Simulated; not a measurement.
# SiO₂ with one O vacancy: a line through an energy map, part 2 of 2

One line of a two-coordinate grid on SiO₂ with one O vacancy (17 atoms in the cell, cell charge +2): shift of O16 across the path, along a normal is varied, at path of O16 from its site (0) to the vacancy (1), 2.633 Å = 1.125.

DFT PBE, scalar-relativistic, plane waves, PAW. Earlier steps stand in the parts before.

### Step 10. Point (1.125, 0.000 Å)

input.yaml

```yaml
crystal:
  lattice:
    - [-2.5103274377, 4.3480146658, 0.0]
    - [0.0, 0.0, 5.5092660079]
    - [7.5309823132, 4.3480146658, 0.0]
  atoms:
    - { symbol: Si, position: [0.7617495765, 0.3333333333, 0.2382504235] }
    - { symbol: Si, position: [0.2617495765, 0.3333333333, 0.7382504235] }
    - { symbol: Si, position: [0.976500847, 0.6666666667, 0.5] }
    - { symbol: Si, position: [0.476500847, 0.6666666667, 0.0] }
    - { symbol: Si, position: [0.2617495765, 0.0, 0.2617495765] }
    - { symbol: Si, position: [0.7617495765, 0.0, 0.7617495765] }
    - { symbol: O, position: [0.0486521033, 0.2055717715, 0.2072260374] }
    - { symbol: O, position: [0.5486521033, 0.2055717715, 0.7072260374] }
    - { symbol: O, position: [0.7865130045, 0.5389051049, 0.3720609296] }
    - { symbol: O, position: [0.2865130045, 0.5389051049, 0.8720609296] }
    - { symbol: O, position: [0.6648348922, 0.8722384382, 0.9207130329] }
    - { symbol: O, position: [0.2865130045, 0.7944282285, 0.1279390704] }
    - { symbol: O, position: [0.7865130045, 0.7944282285, 0.6279390704] }
    - { symbol: O, position: [0.6648348922, 0.4610948951, 0.0792869671] }
    - { symbol: O, position: [0.1648348922, 0.4610948951, 0.5792869671] }
    - { symbol: O, position: [0.1168577408, -0.1597019523, 0.4367054167] }
    - { symbol: O, position: [0.0486521033, 0.1277615618, 0.7927739626] }
total_charge: 2
basis:
  ecutwfc: 420
kpoints:
  mp_grid: { grid: [4, 4, 2] }
hamiltonian:
  xc: pbe
  pseudopotentials: { kind: paw, paw: { folder: soft_1 } }
scf:
  occupations: { method: gaussian, width: 0.05 }
output:
  forces: true
  stress: true
  eigenvalues: true
```

The run is started by

```bash
$ dft run input.yaml --threads 4 --pin off --max-ram 8192MiB --backend cpu --events-out ev --progress --plain --runs-dir out
```

What it wrote (excerpt; [...] marks lines left out):

```text
[...]
SCF converged after 16 iterations
Free energy (F): -10074.159803 eV
[...]
E sigma→0 (E₀):  -10074.152082 eV
Entropy (-TS):   -0.015441 eV (-0.908 meV/atom)
Fermi energy:    1.713786 eV
[...]
--- Forces (eV/Å), atoms counted from 1 ---
  atom   1  Si    -0.36561364     0.43255705     2.53525758
  atom   2  Si    -0.06450696    -0.17028125     0.17722130
  atom   3  Si    15.34388366    -4.89529319   -16.92033241
  atom   4  Si    -1.45065655    -0.68323592     0.03138462
  atom   5  Si     2.48432402    -1.08208632    -2.24937273
  atom   6  Si    -0.09061153    -0.02950341    -0.19165485
  atom   7  O      0.27635619     0.50170765    -0.85463871
  atom   8  O     -0.11977444     0.05635340    -0.04847348
[...]
--- Stress (GPa, compression-positive) ---
        8.354545      -4.250673      -7.321105
       -4.250671       3.717070       2.617368
       -7.321119       2.617341      12.180096
  P = ⅓ Tr σ = 8.0839 GPa (80.839 kbar)
--- Band table (eV; the first three rows and the last of 20) ---
[...]
```

It took 5.2 s on 4 threads of Intel Xeon 6975P-C (Granite Rapids), shared host; peak memory 0.76 GiB.

### Step 11. Grid point (1.125, 0.125 Å)

input.yaml: that of step 10 with these lines changed.

```diff
@@ -21,3 +21,3 @@
     - { symbol: O, position: [0.1648348922, 0.4610948951, 0.5792869671] }
-    - { symbol: O, position: [0.1168577408, -0.1597019523, 0.4367054167] }
+    - { symbol: O, position: [0.1338240894, -0.17272972, 0.4432283508] }
     - { symbol: O, position: [0.0486521033, 0.1277615618, 0.7927739626] }
```

The run is started by

```bash
$ dft run input.yaml --threads 4 --pin off --max-ram 8192MiB --backend cpu --events-out ev --progress --plain --runs-dir out
```

What it wrote (excerpt; [...] marks lines left out):

```text
Warning: RAYON_NUM_THREADS=4 ignored (pool sized by the plan → 4); use --threads N
[...]
[... 4 set-up lines as earlier in the session ...]
[...]
Crystal: 17 atoms, lattice volume = 240.533 Å³
Basis set: ecut = 420 eV, 4715 PW (Γ), exchange–correlation on 72×80×120 points (8 copies of the dense FFT grid, shifted against one another)
Bands: 61, of which v1, the nominal top of the filled ones, is band 44 counted from 1 (43 counted from 0)
[... 2 set-up lines as earlier in the session ...]
k-points: 20 of 32 (time reversal used)
[...]
SCF iter   1: F=—  HF=-10095.738595 eV  |F-HF|=—  |Δ(HF+E_count)|=         —  Δρ=1.77e-1  dr2=7.88e1  ethr=3.10e-3  ⟨swp⟩=6.0  Hψ=5817  notcnv=0  defer=134
[...]
SCF converged after 18 iterations
Free energy (F): -10073.241118 eV
[...]
E sigma→0 (E₀):  -10073.232213 eV
Entropy (-TS):   -0.017809 eV (-1.048 meV/atom)
Fermi energy:    1.722066 eV
[...]
--- Forces (eV/Å), atoms counted from 1 ---
  atom   1  Si    -0.26619726     0.28439746     2.55846516
  atom   2  Si    -0.08058179    -0.12586108     0.17110207
  atom   3  Si    18.07143995    -8.05291042   -18.72672619
  atom   4  Si    -1.46053313    -0.67490304     0.02400215
  atom   5  Si     2.25548456    -0.66617862    -2.30093243
  atom   6  Si    -0.09290089    -0.08139801    -0.23191842
  atom   7  O      0.36520301     0.57952702    -1.01099370
  atom   8  O     -0.11242540     0.06467338    -0.04185354
[...]
--- Stress (GPa, compression-positive) ---
        9.781545      -6.367438      -8.246029
       -6.367441       5.132763       4.156729
       -8.246034       4.156700      12.552513
  P = ⅓ Tr σ = 9.1556 GPa (91.556 kbar)
--- Band table (eV; the first three rows and the last of 20) ---
[...]
```

Run time: 4.9 s. Hardware: 4 threads of Intel Xeon 6975P-C (Granite Rapids), shared host; peak memory 0.75 GiB.

### Step 12. Point (1.125, 0.250 Å)

input.yaml: that of step 11 with these lines changed.

```diff
@@ -21,3 +21,3 @@
     - { symbol: O, position: [0.1648348922, 0.4610948951, 0.5792869671] }
-    - { symbol: O, position: [0.1338240894, -0.17272972, 0.4432283508] }
+    - { symbol: O, position: [0.1507904379, -0.1857574877, 0.4497512848] }
     - { symbol: O, position: [0.0486521033, 0.1277615618, 0.7927739626] }
@@ -37 +37,5 @@
   eigenvalues: true
+  write_density: true
+  write_potential: true
+  elf: true
+  volumetric_format: npy
```

The run is started by

```bash
$ dft run input.yaml --threads 4 --pin off --max-ram 8192MiB --backend cpu --events-out ev --progress --plain --runs-dir out
```

What it wrote (excerpt; [...] marks lines left out):

```text
Warning: RAYON_NUM_THREADS=4 ignored (pool sized by the plan → 4); use --threads N
[...]
[... 4 set-up lines as earlier in the session ...]
[...]
Crystal: 17 atoms, lattice volume = 240.533 Å³
Basis set: ecut = 420 eV, 4715 PW (Γ), exchange–correlation on 72×80×120 points (8 copies of the dense FFT grid, shifted against one another)
Bands: 61, of which v1, the nominal top of the filled ones, is band 44 counted from 1 (43 counted from 0)
[... 2 set-up lines as earlier in the session ...]
k-points: 20 of 32 (time reversal used)
[...]
SCF iter   1: F=—  HF=-10095.207500 eV  |F-HF|=—  |Δ(HF+E_count)|=         —  Δρ=1.78e-1  dr2=8.00e1  ethr=3.10e-3  ⟨swp⟩=5.9  Hψ=5673  notcnv=0  defer=136
[...]
SCF converged after 18 iterations
Free energy (F): -10072.484833 eV
[...]
E sigma→0 (E₀):  -10072.474541 eV
Entropy (-TS):   -0.020584 eV (-1.211 meV/atom)
Fermi energy:    1.741377 eV
[...]
--- Forces (eV/Å), atoms counted from 1 ---
  atom   1  Si    -0.21394670     0.14908878     2.56877032
  atom   2  Si    -0.04430915     0.00854821     0.13949335
  atom   3  Si    19.79303234   -11.29993456   -19.00102728
  atom   4  Si    -1.48104827    -0.67964364     0.01723862
  atom   5  Si     1.90780103    -0.30735594    -2.26671946
  atom   6  Si    -0.08955816    -0.14813339    -0.27497472
  atom   7  O      0.43926663     0.61777134    -1.12025228
  atom   8  O     -0.10810928     0.06154247    -0.02949046
[...]
--- Stress (GPa, compression-positive) ---
       10.708694      -8.372752      -8.458582
       -8.372753       6.975773       5.378440
       -8.458582       5.378413      12.042081
  P = ⅓ Tr σ = 9.9088 GPa (99.088 kbar)
--- Band table (eV; the first three rows and the last of 20) ---
[...]
```

Wall time 6.1 s (4 threads of Intel Xeon 6975P-C (Granite Rapids), shared host); peak memory 0.76 GiB.

### Step 13. Grid point (1.125, 0.375 Å)

input.yaml: that of step 12 with these lines changed.

```diff
@@ -21,3 +21,3 @@
     - { symbol: O, position: [0.1648348922, 0.4610948951, 0.5792869671] }
-    - { symbol: O, position: [0.1507904379, -0.1857574877, 0.4497512848] }
+    - { symbol: O, position: [0.1677567865, -0.1987852553, 0.4562742189] }
     - { symbol: O, position: [0.0486521033, 0.1277615618, 0.7927739626] }
```

The run is started by

```bash
$ dft run input.yaml --threads 4 --pin off --max-ram 8192MiB --backend cpu --events-out ev --progress --plain --runs-dir out
```

What it wrote (excerpt; [...] marks lines left out):

```text
Warning: RAYON_NUM_THREADS=4 ignored (pool sized by the plan → 4); use --threads N
[...]
[... 4 set-up lines as earlier in the session ...]
[...]
Crystal: 17 atoms, lattice volume = 240.533 Å³
Basis set: ecut = 420 eV, 4715 PW (Γ), exchange–correlation on 72×80×120 points (8 copies of the dense FFT grid, shifted against one another)
Bands: 61, of which v1, the nominal top of the filled ones, is band 44 counted from 1 (43 counted from 0)
[... 2 set-up lines as earlier in the session ...]
k-points: 20 of 32 (time reversal used)
[...]
SCF iter   1: F=—  HF=-10094.778050 eV  |F-HF|=—  |Δ(HF+E_count)|=         —  Δρ=1.78e-1  dr2=8.09e1  ethr=3.10e-3  ⟨swp⟩=5.8  Hψ=5627  notcnv=0  defer=141
[...]
SCF converged after 19 iterations
Free energy (F): -10072.008162 eV
[...]
E sigma→0 (E₀):  -10071.998126 eV
Entropy (-TS):   -0.020073 eV (-1.181 meV/atom)
Fermi energy:    1.770148 eV
[...]
--- Forces (eV/Å), atoms counted from 1 ---
  atom   1  Si    -0.22466670     0.04221206     2.57687751
  atom   2  Si     0.06194400     0.25596449     0.08642381
  atom   3  Si    20.19377730   -14.00211864   -17.69268328
  atom   4  Si    -1.51274449    -0.70572073     0.01625805
  atom   5  Si     1.44783031    -0.03571209    -2.14083242
  atom   6  Si    -0.07268972    -0.22435902    -0.31557204
  atom   7  O      0.50704139     0.60289825    -1.17929906
  atom   8  O     -0.10865843     0.04163044    -0.01148347
[...]
--- Stress (GPa, compression-positive) ---
       10.941943      -9.878753      -7.920647
       -9.878751       9.019016       5.962243
       -7.920647       5.962220      10.775962
  P = ⅓ Tr σ = 10.2456 GPa (102.456 kbar)
--- Band table (eV; the first three rows and the last of 20) ---
[...]
```

Run time: 5.9 s. Hardware: 4 threads of Intel Xeon 6975P-C (Granite Rapids), shared host; peak memory 0.77 GiB.

### Step 14. The run at (1.125, 0.500 Å)

input.yaml: that of step 13 with these lines changed.

```diff
@@ -21,3 +21,3 @@
     - { symbol: O, position: [0.1648348922, 0.4610948951, 0.5792869671] }
-    - { symbol: O, position: [0.1677567865, -0.1987852553, 0.4562742189] }
+    - { symbol: O, position: [0.1847231351, -0.211813023, 0.462797153] }
     - { symbol: O, position: [0.0486521033, 0.1277615618, 0.7927739626] }
```

The run is started by

```bash
$ dft run input.yaml --threads 4 --pin off --max-ram 8192MiB --backend cpu --events-out ev --progress --plain --runs-dir out
```

What it wrote (excerpt; [...] marks lines left out):

```text
[...]
SCF converged after 16 iterations
Free energy (F): -10071.862079 eV
[...]
E sigma→0 (E₀):  -10071.854844 eV
Entropy (-TS):   -0.014470 eV (-0.851 meV/atom)
Fermi energy:    1.803797 eV
[...]
--- Forces (eV/Å), atoms counted from 1 ---
  atom   1  Si    -0.30521043    -0.02823973     2.58439686
  atom   2  Si     0.24937418     0.60599348     0.01539713
  atom   3  Si    19.20652557   -15.55237975   -15.09583775
  atom   4  Si    -1.55302310    -0.76339773     0.02282219
  atom   5  Si     0.91731031     0.15415262    -1.95123364
  atom   6  Si    -0.03199633    -0.28701744    -0.33899497
  atom   7  O      0.57298911     0.53132525    -1.18901164
  atom   8  O     -0.11467057     0.00513805     0.00857110
[...]
--- Stress (GPa, compression-positive) ---
       10.397747     -10.558566      -6.759109
      -10.558561      10.842595       5.731033
       -6.759109       5.731011       9.057966
  P = ⅓ Tr σ = 10.0994 GPa (100.994 kbar)
--- Band table (eV; the first three rows and the last of 20) ---
[...]
```

Run time: 6.1 s. Hardware: 4 threads of Intel Xeon 6975P-C (Granite Rapids), shared host; peak memory 0.75 GiB.

### Step 15. The line in numbers

The summary covers parts 1 to 2.

| shift of O16 across the path, along a normal (Å) | step | energy (eV) | slope (eV per Å) | largest force on an atom (eV/Å) |
| --- | --- | --- | --- | --- |
| −0.500 | 3 | 0.0 | 1.4 | 8.5 |
| −0.375 | 4 | 0.31 | 3.7 | 13.0 |
| −0.250 | 5 | 0.9 | 5.7 | 18.3 |
| −0.125 | 7 | 1.7 | 7.2 | 23.9 |
| 0.000 | 10 | 2.7 | 7.6 | 29.2 |
| 0.125 | 11 | 3.6 | 6.9 | 33.4 |
| 0.250 | 12 | 4.3 | 5.1 | 35.8 |
| 0.375 | 13 | 4.8 | 2.5 | 36.0 |
| 0.500 | 14 | 5.0 | −0.1 | 33.9 |

Energies count from the lowest point of the line. Slopes come from the forces (and the stress, where the cell changes), not from differences of energies.

```csv
run,outcome
"step 6, run with mixing.algorithm msr1, mixing.beta 0.5, eigensolver.kind davidson, ecutwfc left out (against step 5)",0.0 meV/atom
"step 8, run with total_charge 3 (against step 7)","converged, 17 SCF cycles; not a sound result"
```

What this shows: The energy is lowest at the end of the line, −0.500 Å, so the minimum along this coordinate may lie outside the range. The highest point computed, at 0.500 Å, lies 5.0 eV above the lowest. This is one cut through a surface in two coordinates; the map's lowest point lies off it. The cell is charged and small, and no correction for images or background is made. The gap on the mesh closes on part of the grid. Spin polarisation is off in the runs that give these values; a magnetic solution could lie lower. Where forces pass 15 eV/Å atoms stand far too close, the PAW spheres overlap strongly and those numbers are rough.

The gaps are Kohn-Sham values of a semilocal functional, not quasiparticle or optical gaps. Such gaps usually fall short of the measured ones.
